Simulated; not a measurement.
# CaHI: a trial structure relaxed, part 3 of 4

Where does this trial cell of CaHI go when cell and atoms are let free, and does the end survive a random kick?

DFT PBE, scalar-relativistic, plane waves, PAW.

## Step 4: Final relaxation

The end of the coarse run is made exact in the group found at a tolerance of 0.06 Å and reduced to its primitive cell.

File input.yaml:

```yaml
crystal:
  lattice:
    - [4.0315374262, 0.0, 0.0]
    - [0.0, 4.0315374262, 0.0]
    - [0.0, 0.0, 9.9788836106]
  atoms:
    - { symbol: Ca, position: [0.5, 0.0, 0.1212032932] }
    - { symbol: Ca, position: [0.0, 0.5, 0.8787967068] }
    - { symbol: H, position: [0.0, 0.0, 0.0] }
    - { symbol: H, position: [0.5, 0.5, 0.0] }
    - { symbol: I, position: [0.5, 0.0, 0.7185104628] }
    - { symbol: I, position: [0.0, 0.5, 0.2814895372] }
basis:
  ecutwfc: 420
kpoints:
  mp_grid: { grid: [6, 6, 4] }
hamiltonian:
  xc: pbe
scf:
  occupations: { method: gaussian, width: 0.02 }
output:
  forces: true
  stress: true
  eigenvalues: true
  write_density: true
  write_potential: true
  elf: true
  volumetric_format: npy
relax:
  adjacent_minimum: "off"
  f_tol: 0.01
  max_steps: 80
  cell: { stress_tol: 0.05 }
```

On the command line:

```
$ dft run input.yaml --threads 1 --pin off --max-ram 2560MiB --backend cpu --events-out ev --progress --plain --runs-dir out
```

Standard output:

```text
Warning: RAYON_NUM_THREADS=1 ignored (pool sized by the plan → 1); use --threads N
Engine: dft, aarch64-unknown-linux-gnu
Pseudopotentials: kind: paw
Pseudopotential: Ca, paw, valence charge 10, recommended cutoff 420 eV (normal), Ca.paw
Pseudopotential: H, paw, valence charge 1, recommended cutoff 420 eV (normal), H.paw
Pseudopotential: I, paw, valence charge 17, recommended cutoff 420 eV (normal), I.paw
Functional definition: PBE
  parameter kappa = 0.804
  parameter beta = 0.06672455060314922
  exchange = pbe_x(kappa = kappa, mu = beta*pi^2/3)
  correlation = pbe_c(beta = beta)
Crystal: 6 atoms, lattice volume = 162.190 Å³
Basis set: ecut = 420 eV, 3201 PW (Γ), exchange–correlation on 54×54×144 points (8 copies of the dense FFT grid, shifted against one another)
Bands: 34, of which v1, the nominal top of the filled ones, is band 28 counted from 1 (27 counted from 0)
Symmetry: 16 space group operations
Space group: P4/nmm (ITA 129), of the structure as read, at distance tolerance 5.5e-5 Å
k-points: 30 of 144
Non-local potential: Ca, projectors of the file, l = 0: 3, l = 1: 2, l = 2: 2
Non-local potential: H, projectors of the file, l = 0: 2, l = 1: 1
Non-local potential: I, projectors of the file, l = 0: 2, l = 1: 2, l = 2: 2, l = 3: 2
PAW form: soft (Blöchl's): semilocal exchange-correlation on the pseudo side does not see the compensation charge
PAW one-centre angular grid: Ca, 110 points (default); XC on 64 Gauss nodes
PAW one-centre angular grid: H, 110 points (default); XC on 64 Gauss nodes
PAW one-centre angular grid: I, 590 points (default); XC on 64 Gauss nodes
Initial density: superposition of atomic densities (neutral atoms: chi_scale 0, normalization atom), corrected by the library's trained network
Initial wavefunctions: pseudopotential atomic-orbital guess
Functional: x = pbe(κ = 0.804, μ = 0.2195149727645171), c = pbe(β = 0.06672455060314922)
SCF iter   1: F=—  HF=-18698.023943 eV  |F-HF|=—  |Δ(HF+E_count)|=         —  Δρ=1.20e-3  dr2=4.29e-3  ethr=1.77e-3  ⟨swp⟩=12.4  Hψ=6389  notcnv=0
preconditioner: auto → Resta (q_TF=auto, 2.285 Å⁻¹)  ε∞=3.6  [insulator: Δε(μ)=3.756 eV  Ē_g=8.142 eV  σ=0.020 eV  W_gap=1.00  n_scr=30 (ndim 8)  ℏωp=13.0 eV  f_vac=0.167  D(μ)=0.00/eV (n_scr^D=0)  ε∞_Penn≈3.6]
SCF iter   2: F=—  HF=-18698.024161 eV  |F-HF|=—  |Δ(HF+E_count)|=   2.19e-4  Δρ=7.73e-4  dr2=1.91e-3  ethr=7.66e-6  ⟨swp⟩=3.5  Hψ=2240  notcnv=0  defer=51
SCF iter   3: F=—  HF=-18698.024196 eV  |F-HF|=—  |Δ(HF+E_count)|=   3.44e-5  Δρ=3.11e-4  dr2=1.99e-4  ethr=3.41e-6  ⟨swp⟩=2.0  Hψ=1387  notcnv=0  defer=51
SCF iter   4: F=—  HF=-18698.024297 eV  |F-HF|=—  |Δ(HF+E_count)|=   1.02e-4  Δρ=9.21e-5  dr2=4.76e-5  ethr=3.56e-7  ⟨swp⟩=2.0  Hψ=1268  notcnv=0  defer=51
SCF iter   5: F=—  HF=-18698.024295 eV  |F-HF|=—  |Δ(HF+E_count)|=   2.00e-6  Δρ=3.09e-5  dr2=6.33e-6  ethr=8.51e-8  ⟨swp⟩=2.0  Hψ=1165  notcnv=0  defer=51
SCF iter   6: F=—  HF=-18698.024294 eV  |F-HF|=—  |Δ(HF+E_count)|=   1.04e-6  Δρ=7.17e-6  dr2=4.91e-7  ethr=1.13e-8  ⟨swp⟩=2.0  Hψ=1236  notcnv=0  defer=51
SCF iter   7: F=-18698.024294 eV  HF=-18698.024294 eV  |F-HF|=4.23e-8  |Δ(HF+E_count)|=   5.82e-8  Δρ=2.23e-6  dr2=5.69e-8  ethr=1.79e-10  ⟨swp⟩=15.5  Hψ=7407  notcnv=0
SCF 1 converged in 7 iterations: F = -18698.024294 eV  dr2 = 5.69e-8
relax step   1: F+E_penalty+E_count = -18698.02429425 eV  Δ(F+E_penalty+E_count) = +0.000e0 eV  max|allowed force component| = 6.423e-3 eV/Å  Δτ_max = 0.0000 Å  P = -0.078 GPa  Ω = 162.190 Å³  (7 SCF iters, dr2 threshold 1.00e-7 eV, accepted)
Crystal: 6 atoms, lattice volume = 161.341 Å³
Basis set: ecut = 420 eV, 3177 PW (Γ), exchange–correlation on 54×54×144 points (8 copies of the dense FFT grid, shifted against one another)
Initial density: handed on by an earlier stage of this run
Initial wavefunctions: those handed on with the density
iter 1 solved again at ethr=8.17e-6 eV; its pass at ethr=3.10e-3 eV (dr2=4.58e-3 eV) is discarded
SCF iter   1: F=—  HF=-18698.026129 eV  |F-HF|=—  |Δ(HF+E_count)|=         —  Δρ=8.47e-4  dr2=5.36e-3  ethr=8.17e-6  ⟨swp⟩=3.3  Hψ=6203  notcnv=0
preconditioner: auto → Resta (q_TF=auto, 2.287 Å⁻¹)  ε∞=3.6  [insulator: Δε(μ)=3.749 eV  Ē_g=8.156 eV  σ=0.020 eV  W_gap=1.00  n_scr=30 (ndim 8)  ℏωp=13.1 eV  f_vac=0.161  D(μ)=0.00/eV (n_scr^D=0)  ε∞_Penn≈3.6]
SCF iter   2: F=—  HF=-18698.024955 eV  |F-HF|=—  |Δ(HF+E_count)|=   1.17e-3  Δρ=3.21e-4  dr2=3.03e-4  ethr=8.17e-6  ⟨swp⟩=2.3  Hψ=1438  notcnv=0
SCF iter   3: F=—  HF=-18698.024880 eV  |F-HF|=—  |Δ(HF+E_count)|=   7.53e-5  Δρ=1.32e-4  dr2=3.37e-5  ethr=5.40e-7  ⟨swp⟩=2.0  Hψ=1243  notcnv=0
SCF iter   4: F=—  HF=-18698.024878 eV  |F-HF|=—  |Δ(HF+E_count)|=   1.43e-6  Δρ=4.39e-5  dr2=4.38e-6  ethr=6.02e-8  ⟨swp⟩=2.0  Hψ=1285  notcnv=0
SCF iter   5: F=—  HF=-18698.024878 eV  |F-HF|=—  |Δ(HF+E_count)|=   2.17e-7  Δρ=1.05e-5  dr2=2.09e-7  ethr=7.83e-9  ⟨swp⟩=2.0  Hψ=1752  notcnv=0
SCF iter   6: F=-18698.024879 eV  HF=-18698.024879 eV  |F-HF|=1.55e-8  |Δ(HF+E_count)|=   2.84e-7  Δρ=3.63e-6  dr2=2.88e-8  ethr=7.30e-11  ⟨swp⟩=11.5  Hψ=7057  notcnv=0
SCF 2 converged in 6 iterations: F = -18698.024879 eV  dr2 = 2.88e-8
relax step   2: F+E_penalty+E_count = -18698.02487879 eV  Δ(F+E_penalty+E_count) = -5.845e-4 eV  max|allowed force component| = 6.794e-3 eV/Å  Δτ_max = 0.0112 Å  P = +0.007 GPa  Ω = 161.341 Å³  energy of the carried Pulay correction = +1.734e-4 eV  (6 SCF iters, dr2 threshold 4.09e-8 eV, accepted)
Initial wavefunctions: pseudopotential atomic-orbital guess (no wavefunctions were taken with the density)
iter 1 solved again at ethr=1.88e-6 eV; its pass at ethr=3.10e-3 eV (dr2=1.05e-3 eV) is discarded
SCF iter   1: F=—  HF=-18698.024688 eV  |F-HF|=—  |Δ(HF+E_count)|=         —  Δρ=9.35e-6  dr2=4.33e-8  ethr=1.88e-6  ⟨swp⟩=3.0  Hψ=8723  notcnv=0
eigensolver tolerance schedule: the retry pair's looser diagonalisation over-reported the residual by 24309.42 of it (diagonalisation noise at an unbounded share of the residual, at the tolerance the schedule requests for it); recorded, not acted on — ethr = c·dr2/N_el stays at c = 1.0e-1
preconditioner: auto → Resta (q_TF=auto, 2.287 Å⁻¹)  ε∞=3.6  [insulator: Δε(μ)=3.768 eV  Ē_g=8.179 eV  σ=0.020 eV  W_gap=1.00  n_scr=30 (ndim 8)  ℏωp=13.1 eV  f_vac=0.161  D(μ)=0.00/eV (n_scr^D=0)  ε∞_Penn≈3.6]
SCF iter   2: F=—  HF=-18698.024688 eV  |F-HF|=—  |Δ(HF+E_count)|=   1.29e-7  Δρ=4.68e-6  dr2=2.47e-8  ethr=7.73e-11  ⟨swp⟩=3.9  Hψ=2443  notcnv=0
SCF iter   3: F=—  HF=-18698.024688 eV  |F-HF|=—  |Δ(HF+E_count)|=   2.41e-8  Δρ=2.21e-6  dr2=4.64e-9  ethr=4.41e-11  ⟨swp⟩=2.0  Hψ=1250  notcnv=0
SCF iter   4: F=—  HF=-18698.024688 eV  |F-HF|=—  |Δ(HF+E_count)|=   1.22e-8  Δρ=4.11e-7  dr2=5.26e-10  ethr=8.28e-12  ⟨swp⟩=2.0  Hψ=1326  notcnv=0
SCF iter   5: F=—  HF=-18698.024688 eV  |F-HF|=—  |Δ(HF+E_count)|=  9.71e-10  Δρ=2.59e-7  dr2=1.83e-10  ethr=1.00e-12  ⟨swp⟩=2.1  Hψ=1384  notcnv=0
SCF iter   6: F=-18698.024688 eV  HF=-18698.024688 eV  |F-HF|=0.00e0  |Δ(HF+E_count)|=  6.18e-11  Δρ=6.83e-8  dr2=7.55e-12  ethr=1.00e-12  ⟨swp⟩=6.2  Hψ=5149  notcnv=0
SCF 3 converged in 6 iterations: F = -18698.024688 eV  dr2 = 7.55e-12
relax step   3: F+E_penalty+E_count = -18698.02468822 eV  Δ(F+E_penalty+E_count) = +1.906e-4 eV  max|allowed force component| = 6.820e-3 eV/Å  Δτ_max = 0.0000 Å  P = +0.006 GPa  Ω = 161.341 Å³  stress off target by 9.19e-3 GPa  SCF on the basis re-selected at this cell (its energy is not comparable with the rows above)  (6 SCF iters)
basis re-selected at this cell: Δ(F+E_penalty+E_count) = +1.906e-4 eV, ΔP = -0.000 GPa vs the last step (what re-selecting the basis moved, of the pressure what is left beyond the Pulay correction that the steps carried, after the strain that the cell walked since its last selection, with what the two solves' SCF thresholds leave and, on support functions, any second-order correction that the steps lacked; it is no measure of the basis error at this ecutwfc). This SCF's stress stands 9.19e-3 GPa from its target on what of the cell is left free (relax.cell.stress_tol is 5.00e-2 GPa) and its largest allowed force component is 6.82e-3 eV/Å (relax.f_tol is 1.00e-2 eV/Å): within both
SCF converged after 6 iterations
Free energy (F): -18698.024688 eV
Harris-Foulkes:  -18698.024688 eV  (|F-HF|=0.00e0)
Internal energy: -18698.024688 eV  (E = F + TS)
E sigma→0 (E₀):  -18698.024688 eV
Fermi energy:    5.683811 eV
--- Per-component energies (eV) ---
  E_band       = -1118.408022
  E_kinetic    = 960.728672
  E_local      = -6294.741311  (includes V_loc(G=0)·N_el)
  E_nonlocal   = -51.303141
  E_hartree    = 2928.237805
  E_xc         = -549.873691
  E_vxc        = -624.496793  (∫ρ·V_xc dr)
  E_paw        = -11351.064579  (= ΣΔE_a)
  E_vpaw       = -965.068501  (= ΣTr[D̂ρ^β])
  E_aug_tail   = -0.002396  (compensation charges beyond the density's cutoff)
  E_ewald      = -4340.006046
  E_smearing   = -0.000000  (= −TS)
  E_closure    = 0.000000  (closes the sum)
  Σ components = -18698.024688   (vs F -18698.024688, Δ=0.00e0)
--- Forces (eV/Å), atoms counted from 1 ---
  atom   1  Ca     0.00000000     0.00000000     0.00682001
  atom   2  Ca     0.00000000     0.00000000    -0.00682001
  atom   3  H      0.00000000     0.00000000    -0.00000000
  atom   4  H      0.00000000     0.00000000     0.00000000
  atom   5  I      0.00000000     0.00000000    -0.00009769
  atom   6  I      0.00000000     0.00000000     0.00009769
  max |Σ_I F_I| component: 9.49e-20 eV/Å
--- Stress (GPa, compression-positive) ---
        0.009190       0.000000       0.000000
        0.000000       0.009190       0.000000
        0.000000       0.000000       0.000728
  P = ⅓ Tr σ = 0.0064 GPa (0.064 kbar)
--- Band table (eV; the first three rows and the last of 30) ---
  k-point 0: bands = ["-39.4891", "-39.4891", "-39.4867", "-39.4867", "-39.4807", "-39.4807", "-39.4807", "-39.4807", "-39.4779", "-39.4779", "-35.5118", "-35.4941", "-16.6102", "-16.5149", "-16.4938", "-16.4938", "-16.4424", "-16.4424", "-7.4894", "-7.4223", "0.0764", "2.3753", "3.1019", "3.3007", "3.6279", "3.6279", "3.6495", "3.6495", "7.6562", "8.2267", "8.6620", "8.6620", "8.8986", "9.0590"]
  k-point 1: bands = ["-39.4891", "-39.4891", "-39.4867", "-39.4867", "-39.4807", "-39.4807", "-39.4807", "-39.4807", "-39.4779", "-39.4779", "-35.5118", "-35.4941", "-16.6102", "-16.5149", "-16.4938", "-16.4938", "-16.4424", "-16.4424", "-7.4798", "-7.4323", "0.1054", "2.1652", "3.1020", "3.5601", "3.6145", "3.6145", "3.6633", "3.6633", "7.6515", "8.1320", "8.6620", "8.6620", "8.6891", "8.9583"]
  k-point 2: bands = ["-39.4891", "-39.4891", "-39.4867", "-39.4867", "-39.4807", "-39.4807", "-39.4807", "-39.4807", "-39.4779", "-39.4779", "-35.5118", "-35.4941", "-16.6102", "-16.5149", "-16.4938", "-16.4938", "-16.4424", "-16.4424", "-7.4564", "-7.4559", "0.1365", "2.0061", "3.1021", "3.6062", "3.6062", "3.6718", "3.6718", "3.7731", "7.6467", "7.9576", "8.6175", "8.6620", "8.6620", "8.8914"]
  k-point 29: bands = ["-39.4897", "-39.4897", "-39.4846", "-39.4846", "-39.4810", "-39.4810", "-39.4810", "-39.4810", "-39.4772", "-39.4772", "-35.4956", "-35.4956", "-16.5767", "-16.5767", "-16.5407", "-16.5407", "-16.4850", "-16.4850", "-6.8879", "-6.8879", "1.6780", "1.6780", "1.7264", "1.7264", "2.5455", "2.5455", "2.8558", "2.8558", "7.7836", "7.7836", "8.8927", "8.8927", "9.9357", "9.9357"]
--- Relaxed structure (2 steps of the walk, 2 accepted, 1 SCFs on fresh bases) ---
  F+E_penalty+E_count = -18698.02468822 eV   max|allowed force component| = 6.820e-3 eV/Å   (the final SCF, on the basis selected at the relaxed cell)
  cell:  # Å, volume = 161.3406 Å³
    - [4.021885247570824, -7.118799088826986e-35, 0.0]
    - [-7.118799088826986e-35, 4.021885247570824, 0.0]
    - [0.0, 0.0, 9.974346471688452]
  atoms:
    - { symbol: Ca, position: [0.49999999999999994, 6.220260453139128e-37, 0.12173418282759281] }
    - { symbol: Ca, position: [2.61250939031843e-36, 0.49999999999999994, 0.8782658171724071] }
    - { symbol: H, position: [-4.1053718990718186e-36, 6.22026045313912e-37, -2.895008128476561e-35] }
    - { symbol: H, position: [0.49999999999999994, 0.49999999999999994, 2.895008128476561e-35] }
    - { symbol: I, position: [0.49999999999999994, -1.2440520906278256e-37, 0.717391121099561] }
    - { symbol: I, position: [3.3589406446951246e-36, 0.49999999999999994, 0.2826088789004388] }
```

Run time: 29 s. Hardware: 1 thread of Arm Neoverse V2, shared host; peak memory 0.45 GiB.

Relaxation path:

```csv
step,E - E(step 1) (eV/cell),largest force component (eV/Å),pressure (GPa),volume (Å³)
1,0.0000,0.0064,-0.08,162.19
2,-0.0006,0.0068,0.01,161.34
3,-0.0004,0.0068,0.01,161.34
```

Step 1 is the start. Step 3 repeats the geometry before it on a plane-wave basis chosen anew for that cell, so its energy need not be comparable with the rows above.

|  | before | after | change |
| --- | --- | --- | --- |
| a (Å) | 4.032 | 4.022 | -0.2 % |
| b (Å) | 4.032 | 4.022 | -0.2 % |
| c (Å) | 9.979 | 9.974 | 0.0 % |
| volume (Å³/atom) | 27.03 | 26.89 | -0.5 % |
| shortest distance (Å) | 2.351 | 2.349 | -0.1 % |
| space group (0.01 Å) | P4/nmm | P4/nmm | same |

Forces and stress were held to the start's 16 operations: a distortion of lower symmetry was not tested.

Density in a lattice plane of the grid's cell (edges 4.02 and 9.97 Å, at 0.000 of the third edge), which holds Ca and H and I.

Values in e/Å³, 12 rows by 6 columns:
```
 0.18  0.10  0.05  0.05  0.05  0.10
 0.05  0.10  0.29  0.45  0.29  0.10
 0.07  0.25  1.52 12.63  1.52  0.25
 0.05  0.19  1.05  6.68  1.05  0.19
 0.01  0.04  0.15  0.26  0.15  0.04
 0.00  0.01  0.01  0.02  0.01  0.01
 0.01  0.01  0.01  0.01  0.01  0.01
 0.05  0.03  0.02  0.01  0.02  0.03
 0.07  0.05  0.05  0.07  0.05  0.05
 0.05  0.06  1.07  4.28  1.07  0.06
 0.18  0.13  1.25  4.92  1.25  0.13
 1.89  0.30  0.08  0.10  0.08  0.30
```
Columns run along the first of these edges and rows up along the second, over one cell in 6 and 12 even steps from the bottom left corner. Atoms in the plane (fractional): Ca at (0.50, 0.12), H at (1.00, 1.00), I at (0.50, 0.72).

ELF in the same plane.

Ten even steps from '0' (0.00) to '9' (1.00):
```
9971000179
6411222114
0135666531
0277656772
0476323674
0476232674
0377656773
0167777761
0025676520
0000111000
0000000000
0000000000
0000000000
0000000000
0000000000
0001676100
0006888600
6306878603
9932686239
9981000189
```
Columns run along the first of these edges and rows up along the second, over one cell in 10 and 20 even steps from the bottom left corner. Atoms in the plane (fractional): Ca at (0.50, 0.12), H at (1.00, 1.00), I at (0.50, 0.72).

Both are smooth fields of the valence electrons: close to the nuclei they are not physical.

Outside the cores ELF peaks at 1.00 at H; 0.82 beside I, off the lines to its neighbours, 1.4 Å from I; 0.79 on the I–Ca line, 1.4 Å from I.

## Step 5: Reference for the kick test

File input.yaml:

```yaml
crystal:
  lattice:
    - [4.0218852476, 0.0, 0.0]
    - [0.0, 8.0437704951, 0.0]
    - [0.0, 0.0, 9.9743464717]
  atoms:
    - { symbol: Ca, position: [0.5, 0.0, 0.1217341828] }
    - { symbol: Ca, position: [0.5, 0.5, 0.1217341828] }
    - { symbol: Ca, position: [0.0, 0.25, 0.8782658172] }
    - { symbol: Ca, position: [0.0, 0.75, 0.8782658172] }
    - { symbol: H, position: [0.0, 0.0, 0.0] }
    - { symbol: H, position: [0.0, 0.5, 0.0] }
    - { symbol: H, position: [0.5, 0.25, 0.0] }
    - { symbol: H, position: [0.5, 0.75, 0.0] }
    - { symbol: I, position: [0.5, 0.5, 0.7173911211] }
    - { symbol: I, position: [0.5, 0.0, 0.7173911211] }
    - { symbol: I, position: [0.0, 0.25, 0.2826088789] }
    - { symbol: I, position: [0.0, 0.75, 0.2826088789] }
basis:
  ecutwfc: 420
kpoints:
  mp_grid: { grid: [4, 2, 2] }
hamiltonian:
  xc: pbe
scf:
  occupations: { method: gaussian, width: 0.1 }
  lower_state_search: "off"
output:
  forces: true
  stress: true
  eigenvalues: true
```

On the command line:

```
$ dft run input.yaml --threads 1 --pin off --max-ram 2560MiB --backend cpu --events-out ev --progress --plain --runs-dir out
```

Standard output, shortened:

```text
Warning: RAYON_NUM_THREADS=1 ignored (pool sized by the plan → 1); use --threads N
[...]
[... 5 set-up lines as earlier in the session ...]
[...]
Crystal: 12 atoms, lattice volume = 322.681 Å³
[...]
  atom   5  H      0.00000000     0.00000000    -0.00000028
  atom   6  H      0.00000000     0.00000000    -0.00000028
  atom   7  H      0.00000000     0.00000000     0.00000028
  atom   8  H      0.00000000     0.00000000     0.00000028
[...]
--- Stress (GPa, compression-positive) ---
        0.122006       0.000000       0.000000
        0.000000       0.122006       0.000000
        0.000000       0.000000      -0.027905
  P = ⅓ Tr σ = 0.0720 GPa (0.720 kbar)
--- Band table (eV; the first three rows and the last of 12) ---
[...]
```

Wall time 14 s (1 thread of Arm Neoverse V2, shared host); peak memory 0.57 GiB.

The cell holds 12 atoms, 2 times the relaxed one.

(Part 3 of 4 ends here.)
